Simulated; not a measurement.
# EuIn (P4/mmm): convergence with scf convergence dr2 threshold

Aim: find how far scf convergence dr2 threshold must go before the results for EuIn settle, at LDA. This setting moves, with any that are tied to it; all else stays.

All numbers are computed with an electronic-structure code; they aren't measurements. Logs are shortened: lines on timing, memory, paths and dates and some standing lists are left out, and cuts for length are marked.

**1. The crystal as given**

Symmetry: P4/mmm, No. 123, tetragonal system. The conventional cell has a = 3.795 Å, b = 3.795 Å, c = 4.301 Å, α = 90.00°, β = 90.00°, γ = 90.00°. Around Eu (site symmetry 4/mmm) lie 8 In at 3.44 Å and 4 Eu at 3.79 Å. In (site symmetry 4/mmm) has 8 Eu at 3.44 Å and 4 In at 3.79 Å as nearest neighbours.

The cell comes from a database or a generator and needn't be the stable form of this composition.

**2. With scf convergence dr2 threshold 0.01**

input.yaml reads:

```yaml
crystal:
  lattice:
    - [3.794564, 0.0, 0.0]
    - [0.0, 3.794564, 0.0]
    - [0.0, 0.0, 4.300742]
  atoms:
    - { symbol: Eu, position: [0.0, 0.0, 0.0], spin: 7.0 }
    - { symbol: In, position: [0.5, 0.5, 0.5] }
hamiltonian:
  xc: lda
  pseudopotentials: { kind: paw }
magnetization:
  spin_polarized: true
kpoints:
  mp_grid: { grid: [6, 6, 5] }
scf:
  occupations: { method: gaussian, width: 0.05 }
  convergence: { dr2_threshold: 0.01 }
output:
  forces: true
  stress: true
  eigenvalues: true
```

Potentials or basis: built-in PAW.

Command:

```
$ dft run input.yaml --threads 2 --pin off --max-ram 5632MiB --backend cpu --events-out ev --progress --plain --runs-dir out
```

Log:

```text
Warning: scf.convergence.dr2_threshold = 1e-2 eV is looser than this run's default, which is 1e-7 eV or tighter. The error in the forces grows as the threshold's square root, so leave the key out unless less accurate forces are enough
Warning: output.stress: scf.convergence.dr2_threshold = 1e-2 eV is looser than the 2e-10 eV advised for a printed stress (1e-10 eV for each atom of the cell: 2). What an SCF threshold leaves in a stress goes as its square root, and in the free energy as the threshold itself, and one threshold admits the most on a small cell: of the crystals measured, under no hybrid functional and no lock of the moments, on runs that ended without the residual-converged pass, on stresses that held no estimate of that error, the worst erred by over 100 MPa in a component at 1e-7 eV an atom and by under 5 at 1e-10. Set scf.convergence.dr2_threshold to 2e-10 eV or tighter. The threshold is an SCF's pass mark: one that does not reach it within its budget of iterations ends unconverged, or closes short of it on a stop that the run arms, and scf.convergence.dr2_threshold's page says what that costs each kind of run
Warning: RAYON_NUM_THREADS=2 ignored (pool sized by the plan → 2); use --threads N
Engine: dft, aarch64-unknown-linux-gnu
Pseudopotentials: kind: paw
Pseudopotential: Eu, paw, valence charge 17, recommended cutoff 420 eV (normal), Eu.paw
Pseudopotential: In, paw, valence charge 13, recommended cutoff 420 eV (normal), In.paw
Functional definition: SPW92
  exchange = slater_x
  correlation = pw_c
Crystal: 2 atoms, lattice volume = 61.925 Å³
Basis set: ecut = 420 eV, 1223 PW (Γ)
Bands: 23, of which v1, the nominal top of the filled ones, is band 15 counted from 1 (14 counted from 0)
Symmetry: 16 space group operations
Space group: P4/mmm (ITA 123), of the structure as read, at distance tolerance 4.0e-5 Å
Magnetic group: BNS 123.339 (UNI 999), of the structure as read, at distance tolerance 4.0e-5 Å
k-points: 30 of 180
Non-local potential: Eu, projectors of the file, l = 0: 3, l = 1: 2, l = 2: 2, l = 3: 3
Non-local potential: In, projectors of the file, l = 0: 2, l = 1: 2, l = 2: 2, l = 3: 2
PAW form: soft (Blöchl's): semilocal exchange-correlation on the pseudo side does not see the compensation charge
PAW frozen core: Eu, regenerated for the run's functional, and the local potential with it (the file was generated under x = pbe(κ = 0.804, μ = 0.2195149727645171), c = pbe(β = 0.06672455060314922))
PAW frozen core: In, regenerated for the run's functional, and the local potential with it (the file was generated under x = pbe(κ = 0.804, μ = 0.2195149727645171), c = pbe(β = 0.06672455060314922))
PAW one-centre angular grid: Eu, 590 points (default); XC on 64 Gauss nodes
PAW one-centre angular grid: In, 590 points (default); XC on 64 Gauss nodes
Initial density: superposition of atomic densities (chi_scale 0.1, normalization cell)
Starting moments: Σ|m| = 7 μB on 1 of 2 sites
Initial wavefunctions: pseudopotential atomic-orbital guess
Functional: x = slater, c = lda
iter 1 solved again at ethr=1.57e-3 eV; its pass at ethr=3.10e-3 eV (dr2=4.71e-1 eV) is discarded
SCF iter   1: F=—  HF=-14023.154080 eV  |F-HF|=—  |Δ(HF+E_count)|=         —  Δρ=3.63e-2 (↑3.63e-2 ↓1.74e-2)  dr2=4.73e-1  dr2_m=3.48e-1  M=6.920 μB ∫|m|=6.928 μB  β_m=0.30  ethr=1.57e-3  ⟨swp⟩=1.0  Hψ=7488  notcnv=0
Mixer restart at iter 1: flushing history
preconditioner: auto → Kerker (q_TF=auto, 2.418 Å⁻¹)  [metal: Δε(μ)=0.008 eV  Ē_g=12.734 eV  σ=0.050 eV  W_gap=0.09  n_scr=18 (ndim 8)  ℏωp=25.0 eV  f_vac=0.000  D(μ)=9.63/eV (n_scr^D=154)]
spin=Collinear: Kerker preconditioning applied to the charge; magnetization (m = ρ↑ − ρ↓) channel mixes plain (no charge-response kernel on spin).
SCF iter   2: F=—  HF=-14023.295347 eV  |F-HF|=—  |Δ(HF+E_count)|=   1.41e-1  Δρ=2.26e-2 (↑2.26e-2 ↓1.21e-2)  dr2=1.80e-1  dr2_m=1.45e-1  M=6.891 μB ∫|m|=6.900 μB  β_m=0.47  ethr=1.57e-3  ⟨swp⟩=3.1  Hψ=2605  notcnv=0
SCF iter   3: F=—  HF=-14023.542691 eV  |F-HF|=—  |Δ(HF+E_count)|=   2.47e-1  Δρ=1.28e-2 (↑1.28e-2 ↓4.04e-3)  dr2=6.79e-2  dr2_m=3.25e-2  M=6.891 μB ∫|m|=6.900 μB  β_m=0.66  ethr=6.01e-4  ⟨swp⟩=2.9  Hψ=3242  notcnv=0  defer=11
SCF iter   4: F=—  HF=-14023.735965 eV  |F-HF|=—  |Δ(HF+E_count)|=   1.93e-1  Δρ=6.18e-3 (↑6.18e-3 ↓1.72e-3)  dr2=3.81e-2  dr2_m=3.90e-3  M=6.943 μB ∫|m|=6.951 μB  β_m=0.83  ethr=2.26e-4  ⟨swp⟩=3.1  Hψ=3183  notcnv=0  defer=11
SCF iter   5: F=—  HF=-14023.795263 eV  |F-HF|=—  |Δ(HF+E_count)|=   5.93e-2  Δρ=2.66e-3 (↑2.66e-3 ↓1.25e-3)  dr2=1.29e-2  dr2_m=6.40e-4  M=7.034 μB ∫|m|=7.039 μB  β_m=0.91  ethr=1.27e-4  ⟨swp⟩=3.2  Hψ=3456  notcnv=0  defer=13
SCF iter   6: F=—  HF=-14023.797668 eV  |F-HF|=—  |Δ(HF+E_count)|=   2.40e-3  Δρ=4.73e-4 (↑4.30e-4 ↓4.73e-4)  dr2=8.43e-4  dr2_m=2.82e-5  M=7.077 μB ∫|m|=7.081 μB  β_m=0.96  ethr=4.31e-5  ⟨swp⟩=2.7  Hψ=2955  notcnv=0  defer=15
SCF iter   7: F=-14023.794763 eV  HF=-14023.797772 eV  |F-HF|=3.01e-3  |Δ(HF+E_count)|=   1.03e-4  Δρ=2.21e-3 (↑2.21e-3 ↓2.09e-4)  dr2=2.97e-3  dr2_m=7.11e-4  M=7.096 μB ∫|m|=7.100 μB  ethr=2.81e-6  ⟨swp⟩=4.7  Hψ=8400  notcnv=0
SCF 1 converged in 7 iterations: F = -14023.794763 eV  dr2 = 2.97e-3
solved again in the potential of the output density, not every published eigenvalue holds within its bar: in spin ↑, 666 eigenvalues moved, the lowest at band 0; the one that moved furthest (k=27, band 16), published at 9.934 eV, moved by 0.32 eV, against a bar of 0.010 eV; in spin ↓, 638 eigenvalues moved, the lowest at band 0; the one that moved furthest (k=28, band 18), published at 14.431 eV, moved by 0.32 eV, against a bar of 0.010 eV (bands and k-points counted from 0; bands.shift_under_output_density.table_levels in the report). At each k-point, in each spin channel, the i-th published eigenvalue, in ascending order, is compared with the i-th on the output side: "moved" is said of an eigenvalue by its index, where the two differ by more than its bar. The level there was still moving when the self-consistency loop ended, or the two rows pair different levels: a move about equal to the distance to the next published one (band + 1 or band - 1 at that k-point) is a sign that the rows do. An eigenvalue that was not read stands at or over a band that did not come within the tolerance in that solve, or its shift or its bar came out as no number: whether it is settled is not known. No published value changes. The table publishes no pair of band edges (a metal's, for one, or one whose gap the smearing's tails bridge, one under two Fermi levels, one with no empty band)
SCF converged after 7 iterations
Magnetization: 7.0964 μB (18.5482 up, 11.4518 down)
Absolute magnetization: 7.0988 μB (∫|ρ↑−ρ↓|, with the PAW one-centre terms)
Spin contamination: 0.0167 ħ² per cell (⟨S²⟩ above its minimum at these occupations)
Per-site moments (μB) at R_I (Å): [(6.854260506158305, 1.4183915167374848), (0.04422078526307309, 1.4183915167374848)]
Free energy (F): -14023.794763 eV
Harris-Foulkes:  -14023.797772 eV  (|F-HF|=3.01e-3)
Internal energy: -14023.790888 eV  (E = F + TS)
E sigma→0 (E₀):  -14023.792825 eV
Entropy (-TS):   -0.003876 eV (-1.938 meV/atom)
Fermi energy:    10.130629 eV
--- Per-component energies (eV) ---
  E_band       = -46.214098
  E_kinetic    = 595.127056
  E_local      = -3079.146563  (includes V_loc(G=0)·N_el)
  E_nonlocal   = 847.349274
  E_hartree    = 1211.758897
  E_xc         = -389.674329
  E_vxc        = -304.026518  (∫ρ·V_xc dr)
  E_paw        = -10201.541139  (= ΣΔE_a)
  E_vpaw       = -526.249950  (= ΣTr[D̂ρ^β])
  E_aug_tail   = 0.000026  (compensation charges beyond the density's cutoff)
  E_ewald      = -3009.083535
  E_core_change = 1.419425  (= ΣΔE_core)
  E_smearing   = -0.003876  (= −TS)
  E_closure    = -0.000000  (closes the sum)
  Σ components = -14023.794763   (vs F -14023.794763, Δ=0.00e0)
--- Forces (eV/Å), atoms counted from 1 ---
  atom   1  Eu     0.00000000     0.00000000     0.00000000
  atom   2  In     0.00000000     0.00000000     0.00000000
  max |Σ_I F_I| component: 3.23e-29 eV/Å
--- Stress (GPa, compression-positive) ---
       -4.207273       0.000000       0.000000
        0.000000      -4.207273       0.000000
        0.000000       0.000000      -4.264198
  P = ⅓ Tr σ = -4.2262 GPa (-42.262 kbar)
--- Band table (eV; the first three rows and the last of 60) ---
  k-point 0 ↑: bands = ["-31.1542", "-9.8907", "-9.7927", "-9.7927", "-4.0156", "-3.9636", "-3.9318", "-3.9318", "-3.9206", "2.8940", "9.7338", "9.7999", "9.8230", "9.8230", "9.8469", "9.8469", "9.8889", "10.2073", "10.4081", "12.0888", "13.9324", "13.9324", "14.1045"]
  k-point 1 ↑: bands = ["-31.1531", "-9.9313", "-9.7915", "-9.7915", "-4.0142", "-3.9484", "-3.9296", "-3.9296", "-3.9200", "3.2776", "8.8485", "9.7873", "9.8318", "9.8318", "9.8551", "9.8649", "9.8649", "9.8883", "10.4927", "12.4948", "12.5889", "12.5889", "14.7763"]
  k-point 2 ↑: bands = ["-31.1514", "-9.9957", "-9.7896", "-9.7896", "-4.0119", "-3.9259", "-3.9259", "-3.9238", "-3.9191", "4.2080", "7.0189", "9.7715", "9.8210", "9.8415", "9.8415", "9.8875", "9.9101", "9.9101", "10.6355", "11.7849", "11.7849", "13.6729", "14.7874"]
  k-point 29 ↓: bands = ["-28.2032", "-7.9180", "-7.9180", "-7.7325", "-3.9520", "-3.9258", "-3.9258", "-3.8511", "-3.8343", "6.9797", "8.6642", "8.6642", "9.1194", "13.5576", "14.0872", "14.0872", "14.3536", "14.3536", "14.4243", "14.4883", "14.6544", "15.2268", "15.2268"]
```

Wall time 3.8 s (2 threads of Arm Neoverse V2, shared host); peak memory 0.4 GiB.

Results:

```yaml
Free_energy: -14023.7948 eV
Pressure: -4.2 GPa
Band_gap_on_the_k_mesh: none (metal or under the smearing width)
Net_moment: 7.10 μB per cell
Absolute_moment: 7.10 μB per cell
Site_moments: Eu +6.85; In +0.04 μB
```

**3. With scf convergence dr2 threshold 0.001**

input.yaml, as its differences from that of step 2:

```diff
@@ -17,3 +17,3 @@
   occupations: { method: gaussian, width: 0.05 }
-  convergence: { dr2_threshold: 0.01 }
+  convergence: { dr2_threshold: 0.001 }
 output:
```

Potentials or basis: built-in PAW.

Command:

```
$ dft run input.yaml --threads 2 --pin off --max-ram 5632MiB --backend cpu --events-out ev --progress --plain --runs-dir out
```

Wall time 3.7 s (2 threads of Arm Neoverse V2, shared host); peak memory 0.4 GiB.

What came out:

* Free energy: -14023.7974 eV
* Pressure: -4.4 GPa
* Band gap on the k mesh: none (metal or under the smearing width)
* Net moment: 7.07 μB per cell
* Absolute moment: 7.07 μB per cell
* Site moments: Eu +6.84; In +0.04 μB

**4. With scf convergence dr2 threshold 0.0001**

input.yaml, as its differences from that of step 3:

```diff
@@ -17,3 +17,3 @@
   occupations: { method: gaussian, width: 0.05 }
-  convergence: { dr2_threshold: 0.001 }
+  convergence: { dr2_threshold: 0.0001 }
 output:
```

Command:

```
$ dft run input.yaml --threads 2 --pin off --max-ram 5632MiB --backend cpu --events-out ev --progress --plain --runs-dir out
```

Run time: 3.8 s. Hardware: 2 threads of Arm Neoverse V2, shared host; peak memory 0.4 GiB.

Results:

* Free energy: -14023.7974 eV
* Pressure: -4.4 GPa
* Band gap on the k mesh: none (metal or under the smearing width)
* Net moment: 7.07 μB per cell
* Absolute moment: 7.07 μB per cell
* Site moments: Eu +6.84; In +0.04 μB

**5. With scf convergence dr2 threshold 1e-05**

input.yaml, as its differences from that of step 4:

```diff
@@ -17,3 +17,3 @@
   occupations: { method: gaussian, width: 0.05 }
-  convergence: { dr2_threshold: 0.0001 }
+  convergence: { dr2_threshold: 1.0e-05 }
 output:
```

Command:

```
$ dft run input.yaml --threads 2 --pin off --max-ram 5632MiB --backend cpu --events-out ev --progress --plain --runs-dir out
```

Wall time 3.9 s (2 threads of Arm Neoverse V2, shared host); peak memory 0.4 GiB.

Results:

```yaml
Free_energy: -14023.7975 eV
Pressure: -4.4 GPa
Band_gap_on_the_k_mesh: none (metal or under the smearing width)
Net_moment: 7.07 μB per cell
Absolute_moment: 7.08 μB per cell
Site_moments: Eu +6.84; In +0.04 μB
```

**6. With scf convergence dr2 threshold 1e-06**

input.yaml, as its differences from that of step 5:

```diff
@@ -17,3 +17,3 @@
   occupations: { method: gaussian, width: 0.05 }
-  convergence: { dr2_threshold: 1.0e-05 }
+  convergence: { dr2_threshold: 1.0e-06 }
 output:
```

Potentials or basis: built-in PAW.

Command:

```
$ dft run input.yaml --threads 2 --pin off --max-ram 5632MiB --backend cpu --events-out ev --progress --plain --runs-dir out
```

Wall time 3.9 s (2 threads of Arm Neoverse V2, shared host); peak memory 0.4 GiB.

The run converged. Its results:

```yaml
Free_energy: -14023.7975 eV
Pressure: -4.4 GPa
Band_gap_on_the_k_mesh: none (metal or under the smearing width)
Net_moment: 7.07 μB per cell
Absolute_moment: 7.08 μB per cell
Site_moments: Eu +6.84; In +0.04 μB
```

**7. With scf convergence dr2 threshold 1e-07**

input.yaml, as its differences from that of step 6:

```diff
@@ -17,3 +17,3 @@
   occupations: { method: gaussian, width: 0.05 }
-  convergence: { dr2_threshold: 1.0e-06 }
+  convergence: { dr2_threshold: 1.0e-07 }
 output:
```

Command:

```
$ dft run input.yaml --threads 2 --pin off --max-ram 5632MiB --backend cpu --events-out ev --progress --plain --runs-dir out
```

Wall time 3.9 s (2 threads of Arm Neoverse V2, shared host); peak memory 0.4 GiB.

It converged, with:

* Free energy: -14023.7975 eV
* Pressure: -4.4 GPa
* Band gap on the k mesh: none (metal or under the smearing width)
* Net moment: 7.07 μB per cell
* Absolute moment: 7.08 μB per cell
* Site moments: Eu +6.84; In +0.04 μB

**8. With scf convergence dr2 threshold 1e-09**

input.yaml, as its differences from that of step 7:

```diff
@@ -17,3 +17,3 @@
   occupations: { method: gaussian, width: 0.05 }
-  convergence: { dr2_threshold: 1.0e-07 }
+  convergence: { dr2_threshold: 1.0e-09 }
 output:
```

Command:

```
$ dft run input.yaml --threads 2 --pin off --max-ram 5632MiB --backend cpu --events-out ev --progress --plain --runs-dir out
```

Wall time 4.2 s (2 threads of Arm Neoverse V2, shared host); peak memory 0.4 GiB.

The run converged. Its results:

```
Free energy            : -14023.7975 eV
Pressure               : -4.4 GPa
Band gap on the k mesh : none (metal or under the smearing width)
Net moment             : 7.07 μB per cell
Absolute moment        : 7.08 μB per cell
Site moments           : Eu +6.84; In +0.04 μB
```

**9. With scf convergence dr2 threshold 1e-11**

input.yaml, as its differences from that of step 8:

```diff
@@ -17,3 +17,3 @@
   occupations: { method: gaussian, width: 0.05 }
-  convergence: { dr2_threshold: 1.0e-09 }
+  convergence: { dr2_threshold: 1.0e-11 }
 output:
```

Potentials or basis: built-in PAW.

Command:

```
$ dft run input.yaml --threads 2 --pin off --max-ram 5632MiB --backend cpu --events-out ev --progress --plain --runs-dir out
```

Wall time 4.7 s (2 threads of Arm Neoverse V2, shared host); peak memory 0.4 GiB.

Results (log left out):

- Free energy: -14023.7975 eV
- Pressure: -4.4 GPa
- Band gap on the k mesh: none (metal or under the smearing width)
- Net moment: 7.07 μB per cell
- Absolute moment: 7.08 μB per cell
- Site moments: Eu +6.84; In +0.04 μB

**10. The series at a glance**

```csv
scf convergence dr2 threshold,"energy less the tightest run, at zero smearing (meV/atom)",pressure (GPa),absolute moment (μB),SCF cycles,CPU time (s),peak memory (GiB)
0.01,1.30,-4.23,7.10,7,7,0.4
0.001,0.06,-4.38,7.07,8,6.9,0.4
0.0001,0.06,-4.38,7.07,8,7,0.4
1e-05,0.00,-4.35,7.08,10,7.2,0.4
1e-06,0.00,-4.35,7.08,10,7.3,0.4
1e-07,0.00,-4.35,7.08,11,7.2,0.4
1e-09,0.00,-4.35,7.08,13,7.7,0.4
1e-11,0.00,-4.35,7.08,15,8.6,0.4
```

Against the tightest run, the energy stays within 1 meV/atom from 0.001 on; the pressure stays within 0.1 GPa from 0.001 on; the absolute moment stays within 0.02 μB from 0.001 on. The tightest run that finished is the yardstick and may itself not be fully converged.

Caveats: spin-orbit coupling is left out, which moves the levels of the heavy elements; without U or exact exchange the f levels are misplaced, which can shift volumes; the PAW data sets come from PBE, with cores solved anew for the run's functional, which leaves a small shift of forces and pressure.
